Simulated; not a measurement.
# ThPb3: LAPW beside PAW, part 2 of 2

The same cell of ThPb3 is computed with all-electron LAPW, frozen-core PAW and all-electron PAW on datasets made for the crystal, to set the results side by side.

DFT PBE; a database cell (COD). «Crystal datasets» are all-electron PAW datasets made for this crystal. Earlier steps stand in the parts before.

## 3. Frozen-core PAW

The input, input.yaml:

```yaml
crystal:
  lattice:
    - [4.855, 0.0, 0.0]
    - [0.0, 4.855, 0.0]
    - [0.0, 0.0, 4.855]
  atoms:
    - { symbol: Th, position: [0.0, 0.0, 0.0] }
    - { symbol: Pb, position: [0.0, 0.5, 0.5] }
    - { symbol: Pb, position: [0.5, 0.0, 0.5] }
    - { symbol: Pb, position: [0.5, 0.5, 0.0] }
kpoints:
  mp_grid: { grid: [9, 9, 9] }
  band_path:
    path:
      - [0.0, 0.0, 0.0]
      - [0.0, 0.5, 0.0]
      - [0.5, 0.5, 0.0]
      - [0.0, 0.0, 0.0]
      - [0.5, 0.5, 0.5]
      - [0.0, 0.5, 0.0]
      - [0.5, 0.5, 0.5]
      - [0.5, 0.5, 0.0]
    npoints: 8
scf:
  occupations: { method: fermi_dirac, width: 0.08 }
hamiltonian:
  xc: pbe
  pseudopotentials: { kind: paw }
output:
  forces: true
  stress: true
  eigenvalues: true
  efg: { contact_densities: true }
  populations: true
  bader: true
  dos: { projected: true, de: 0.2, e_range: [-14, 8] }
```

What it wrote:

```text
Th: projections on atomic orbitals take those of the free atom [Xe 4f14 5d10] 5f0 6s2 6p6 6d2 7s2, of charge +0.00 (hamiltonian.pseudopotentials.projection_atoms); the dataset's partial waves leave at most 9.8e-5 of an orbital's norm unspanned inside its sphere
Pb, Th: output.efg is read without spin–orbit coupling, which moves field gradients at and beside such atoms by some per cent and up to a factor of two; PAW files take it under magnetization.noncollinear and magnetization.spin_orbit
Engine: dft
Pseudopotentials: kind: paw
Pseudopotential: Th, paw, valence charge 12, recommended cutoff 420 eV (normal)
Pseudopotential: Pb, paw, valence charge 14, recommended cutoff 420 eV (normal)
Functional definition: PBE
  parameter kappa = 0.804
  parameter beta = 0.06672455060314922
  exchange = pbe_x(kappa = kappa, mu = beta*pi^2/3)
  correlation = pbe_c(beta = beta)
Crystal: 4 atoms, lattice volume = 114.437 Å³
Basis set: ecut = 420 eV, 2205 PW (Γ), exchange–correlation on 72×72×72 points (8 copies of the dense FFT grid, shifted against one another)
Bands: 33, of which v1, the nominal top of the filled ones, is band 27 counted from 1 (26 counted from 0)
Symmetry: 48 space group operations
Space group: Pm-3m (ITA 221), of the structure as read, at distance tolerance 4.9e-5 Å
k-points: 35 of 729
Non-local potential: Th, projectors of the file, l = 0: 3, l = 1: 2, l = 2: 2, l = 3: 3
Non-local potential: Pb, projectors of the file, l = 0: 2, l = 1: 2, l = 2: 2, l = 3: 2
PAW form: soft (Blöchl's): semilocal exchange-correlation on the pseudo side does not see the compensation charge
PAW one-centre angular grid: Th, 590 points (default); XC on 64 Gauss nodes
PAW one-centre angular grid: Pb, 590 points (default); XC on 64 Gauss nodes
Initial density: superposition of atomic densities (neutral atoms: chi_scale 0, normalization atom), corrected by the library's trained network
Initial wavefunctions: pseudopotential atomic-orbital guess
Functional: x = pbe(κ = 0.804, μ = 0.2195149727645171), c = pbe(β = 0.06672455060314922)
SCF iter   1: F=—  HF=-48953.816303 eV  |F-HF|=—  |Δ(HF+E_count)|=         —  Δρ=4.02e-3  dr2=5.14e-2  ethr=1.77e-3  ⟨swp⟩=5.8  Hψ=4944  notcnv=0
preconditioner: auto → Kerker (q_TF=auto, 2.407 Å⁻¹)  [metal: Δε(μ)=0.034 eV  Ē_g=14.595 eV  σ=0.080 eV  W_gap=0.11  n_scr=26 (ndim 8)  ℏωp=25.0 eV  f_vac=0.000  D(μ)=3.50/eV (n_scr^D=26)]
SCF iter   2: F=—  HF=-48953.811282 eV  |F-HF|=—  |Δ(HF+E_count)|=   5.02e-3  Δρ=1.77e-3  dr2=8.58e-3  ethr=9.53e-5  ⟨swp⟩=2.0  Hψ=1752  notcnv=0
SCF iter   3: F=—  HF=-48953.810516 eV  |F-HF|=—  |Δ(HF+E_count)|=   7.65e-4  Δρ=5.48e-4  dr2=5.81e-4  ethr=1.59e-5  ⟨swp⟩=2.0  Hψ=1416  notcnv=0
SCF iter   4: F=—  HF=-48953.810481 eV  |F-HF|=—  |Δ(HF+E_count)|=   3.58e-5  Δρ=1.14e-4  dr2=3.77e-5  ethr=1.08e-6  ⟨swp⟩=2.0  Hψ=2109  notcnv=0
SCF iter   5: F=—  HF=-48953.810502 eV  |F-HF|=—  |Δ(HF+E_count)|=   2.13e-5  Δρ=4.94e-5  dr2=5.48e-6  ethr=6.99e-8  ⟨swp⟩=2.0  Hψ=1455  notcnv=0
SCF iter   6: F=—  HF=-48953.810501 eV  |F-HF|=—  |Δ(HF+E_count)|=   4.46e-7  Δρ=1.11e-5  dr2=2.23e-7  ethr=1.02e-8  ⟨swp⟩=2.0  Hψ=1487  notcnv=0
SCF iter   7: F=-48953.810501 eV  HF=-48953.810501 eV  |F-HF|=2.40e-10  |Δ(HF+E_count)|=   2.80e-8  Δρ=3.26e-6  dr2=1.82e-8  ethr=1.85e-10  ⟨swp⟩=7.6  Hψ=5383  notcnv=0
SCF 1 converged in 7 iterations: F = -48953.810501 eV  dr2 = 1.82e-8
NSCF: frozen V_eff on 57 k-points
SCF converged after 7 iterations
Free energy (F): -48953.810501 eV
Harris-Foulkes:  -48953.810501 eV  (|F-HF|=2.40e-10)
Internal energy: -48953.737475 eV  (E = F + TS)
E sigma→0 (E₀):  -48953.773988 eV
Entropy (-TS):   -0.073026 eV (-18.257 meV/atom)
Fermi energy:    13.521337 eV
--- Per-component energies (eV) ---
  E_band       = -36.249460
  E_kinetic    = 1098.979241
  E_local      = -3237.816251  (includes V_loc(G=0)·N_el)
  E_nonlocal   = 1210.090805
  E_hartree    = 1265.492292
  E_xc         = -1050.290482
  E_vxc        = -574.722137  (∫ρ·V_xc dr)
  E_paw        = -43273.533382  (= ΣΔE_a)
  E_vpaw       = -1063.765193  (= ΣTr[D̂ρ^β])
  E_aug_tail   = 0.000146  (compensation charges beyond the density's cutoff)
  E_ewald      = -4966.659845
  E_smearing   = -0.073026  (= −TS)
  E_closure    = 0.000000  (closes the sum)
  Σ components = -48953.810501   (vs F -48953.810501, Δ=0.00e0)
--- Forces (eV/Å), atoms counted from 1 ---
  atom   1  Th    -0.00000000     0.00000000     0.00000000
  atom   2  Pb     0.00000000     0.00000000    -0.00000000
  atom   3  Pb     0.00000000    -0.00000000     0.00000000
  atom   4  Pb    -0.00000000     0.00000000     0.00000000
  max |Σ_I F_I| component: 1.36e-28 eV/Å
--- Stress (GPa, compression-positive) ---
        2.697242       0.000000       0.000000
       -0.000000       2.697242      -0.000000
        0.000000      -0.000000       2.697242
  P = ⅓ Tr σ = 2.6972 GPa (26.972 kbar)
--- PAW observables at the nuclei: V_zz in 10²¹ V/m², potentials from the cell's mean, atoms counted from 1 ---
  atom   1  Th V_zz =    +0.000000   η = 0.0000   by run symmetry: forbidden
            electrostatic potential = -20419.453453 V   contact ρ = 31074628.521019 e/Å³
  atom   2  Pb V_zz =   +44.327114   η = 0.0000   by run symmetry: allowed
            electrostatic potential = -17485.374113 V   contact ρ = 16532260.727714 e/Å³
  atom   3  Pb V_zz =   +44.327114   η = 0.0000   by run symmetry: allowed
            electrostatic potential = -17485.374113 V   contact ρ = 16532260.727714 e/Å³
  atom   4  Pb V_zz =   +44.327114   η = 0.0000   by run symmetry: allowed
            electrostatic potential = -17485.374113 V   contact ρ = 16532260.727714 e/Å³
--- Band table (eV; the first three rows and the last of 35) ---
  k-point 0: bands = ["-26.6066", "-4.5709", "-4.5709", "-4.5709", "-3.5965", "-3.5965", "-3.5965", "-3.5911", "-3.4083", "-3.4083", "-3.3176", "-3.3176", "-3.3176", "-3.2649", "-3.2649", "-3.0961", "-3.0961", "-3.0961", "-3.0929", "2.0196", "6.5851", "6.5851", "10.9364", "10.9364", "10.9364", "13.7289", "13.7289", "13.7289", "14.7910", "14.7910", "14.8840", "14.8840", "14.8840"]
  k-point 1: bands = ["-26.6064", "-4.6027", "-4.5864", "-4.5864", "-3.5939", "-3.5784", "-3.5784", "-3.5742", "-3.4007", "-3.3992", "-3.3203", "-3.3016", "-3.3016", "-3.2698", "-3.2647", "-3.1112", "-3.1112", "-3.1002", "-3.0961", "2.1226", "6.3599", "6.6176", "10.9320", "10.9320", "11.0656", "13.1918", "13.5349", "13.5349", "14.8528", "14.8884", "15.0302", "15.0302", "15.0956"]
  k-point 2: bands = ["-26.6059", "-4.6783", "-4.6232", "-4.6232", "-3.5870", "-3.5315", "-3.5298", "-3.5298", "-3.3820", "-3.3737", "-3.3272", "-3.2855", "-3.2644", "-3.2612", "-3.2612", "-3.1543", "-3.1543", "-3.1210", "-3.0961", "2.4212", "5.7867", "6.7053", "10.8998", "10.8998", "11.4381", "12.3768", "13.2806", "13.2806", "14.8976", "14.9004", "15.0894", "15.1837", "15.1837"]
  k-point 34: bands = ["-26.6029", "-4.6690", "-4.6521", "-4.6521", "-3.4967", "-3.4865", "-3.4865", "-3.4494", "-3.4295", "-3.4295", "-3.4201", "-3.3090", "-3.3058", "-3.3058", "-3.2687", "-3.2687", "-3.1189", "-3.1189", "-3.1101", "4.8607", "5.0303", "5.0303", "9.0880", "10.6442", "10.8248", "10.8248", "14.8110", "14.8110", "14.8249", "15.0689", "15.0689", "15.0728", "15.2493"]
--- Löwdin populations: 4 sites ---
  site symbol       q [e]
     0     Th     11.8828
     1     Pb     13.9891
     2     Pb     13.9891
     3     Pb     13.9891
  spilling = 0.002775 (of n_electrons = 54.000000)
--- Bader charges: 4 sites ---
  site symbol  charge [e]  shift [e]
     0     Th      1.3599     0.0000
     1     Pb     -0.4533     0.0000
     2     Pb     -0.4533     0.0000
     3     Pb     -0.4533     0.0000
  estimated error of the sums over rays = 3.2e-4 e
```

It took 38 s on 1 thread, shared host.

Read from it: pressure 2.70 GPa; no gap; Vzz Th1 0 (by symmetry or below 0.004), Pb2 44.3 (η = 0.00) (10²¹ V/m²).

| atom | Bader charge (e) | basin volume (Å³) |
| --- | --- | --- |
| Th1 | +1.36 | 26.36 |
| Pb2 | -0.45 | 29.36 |

## 4. All-electron PAW on datasets made for the crystal

Edit input.yaml of step 3 so:

```diff
@@ -27,3 +27,3 @@
   xc: pbe
-  pseudopotentials: { kind: paw }
+  pseudopotentials: { kind: all_electron, datasets: crystal }
 output:
@@ -33,4 +33 @@
   efg: { contact_densities: true }
-  populations: true
-  bader: true
-  dos: { projected: true, de: 0.2, e_range: [-14, 8] }
```

What it wrote, shortened:

```text
[...]
Pb, Th: output.efg is read without spin–orbit coupling, which moves field gradients at and beside such atoms by some per cent and up to a factor of two; PAW files take it under magnetization.noncollinear and magnetization.spin_orbit
[...]
[... 1 set-up line as earlier in the session ...]
Pseudopotential: Th, paw, valence charge 12, recommended cutoff 280 eV (normal), Koelling and Harmon's equation, gaussian nucleus
Pseudopotential: Pb, paw, valence charge 14, recommended cutoff 280 eV (normal), Koelling and Harmon's equation, gaussian nucleus
[... 1 set-up line as earlier in the session ...]
[...]
Crystal: 4 atoms, lattice volume = 114.437 Å³
Basis set: ecut = 280 eV, 1213 PW (Γ), exchange–correlation on 54×54×54 points (8 copies of the dense FFT grid, shifted against one another)
Bands: 33, of which v1, the nominal top of the filled ones, is band 27 counted from 1 (26 counted from 0)
[...]
--- Stress (GPa, compression-positive) ---
        2.723064      -0.000000       0.000000
       -0.000000       2.723064       0.000000
        0.000000       0.000000       2.723064
  P = ⅓ Tr σ = 2.7231 GPa (27.231 kbar)
--- PAW observables at the nuclei: V_zz in 10²¹ V/m², potentials from the cell's mean, atoms counted from 1 ---
  atom   1  Th V_zz =    +0.000000   η = 0.0000   by run symmetry: forbidden
            electrostatic potential = -20419.561821 V   contact ρ = 31047092.130828 e/Å³
  atom   2  Pb V_zz =   +44.442234   η = 0.0000   by run symmetry: allowed
            electrostatic potential = -17485.325350 V   contact ρ = 16521099.836901 e/Å³
  atom   3  Pb V_zz =   +44.442234   η = 0.0000   by run symmetry: allowed
            electrostatic potential = -17485.325351 V   contact ρ = 16521099.836969 e/Å³
  atom   4  Pb V_zz =   +44.442234   η = 0.0000   by run symmetry: allowed
            electrostatic potential = -17485.325351 V   contact ρ = 16521099.836954 e/Å³
--- Band table (eV; the first three rows and the last of 35) ---
[...]
```

Run time: 55 s. Hardware: 1 thread, shared host.

Read from it: pressure 2.72 GPa; no gap; Vzz Th1 0 (by symmetry or below 0.004), Pb2 44.4 (η = 0.00) (10²¹ V/m²).

| atom | contact density (e/Å³) |
| --- | --- |
| Th1 | 3.104709e+07 |
| Pb2 | 1.65211e+07 |

## 5. Comparison

| method | pressure (GPa) | Vzz Pb2 (10²¹ V/m²) | SCF cycles, all passes |
| --- | --- | --- | --- |
| LAPW | 2.72 | – | 13 |
| PAW | 2.70 | 44.33 | 7 |
| crystal datasets | 2.72 | 44.44 | 10 |

## 6. Summary of results

What follows sums up all 2 parts.

| quantity | value |
| --- | --- |
| pressure | LAPW 2.72, PAW 2.70, crystal datasets 2.72 GPa |
| gap (LAPW) | none |
| Bader charges (PAW) | Th1 +1.36, Pb2 -0.45 e |

**Reading.** The pressure of 2.7 GPa pushes the cell to expand, with the atoms held in place. Bands cross the Fermi level: the crystal is a metal at this level. Pb 6p carries the largest share, 47 %, of the projected states within 0.3 eV of the Fermi level. The field gradient at Pb2, the largest by crystal datasets, is 44.33 by PAW and 44.44 by crystal datasets (10²¹ V/m²), within 5 %. Spin–orbit coupling is left out, which moves gradients at and beside heavy atoms by some per cent and at worst by a factor of two. In pressure, PAW differs from LAPW by -0.03 GPa. LAPW took about 2.8 times as long as PAW (1.8 min against 38 s, on a shared host and with the outputs that each input asks for). Spin-orbit coupling is left out, though the cell holds Th; in elements this heavy it can shift bands and gaps by tenths of an eV.
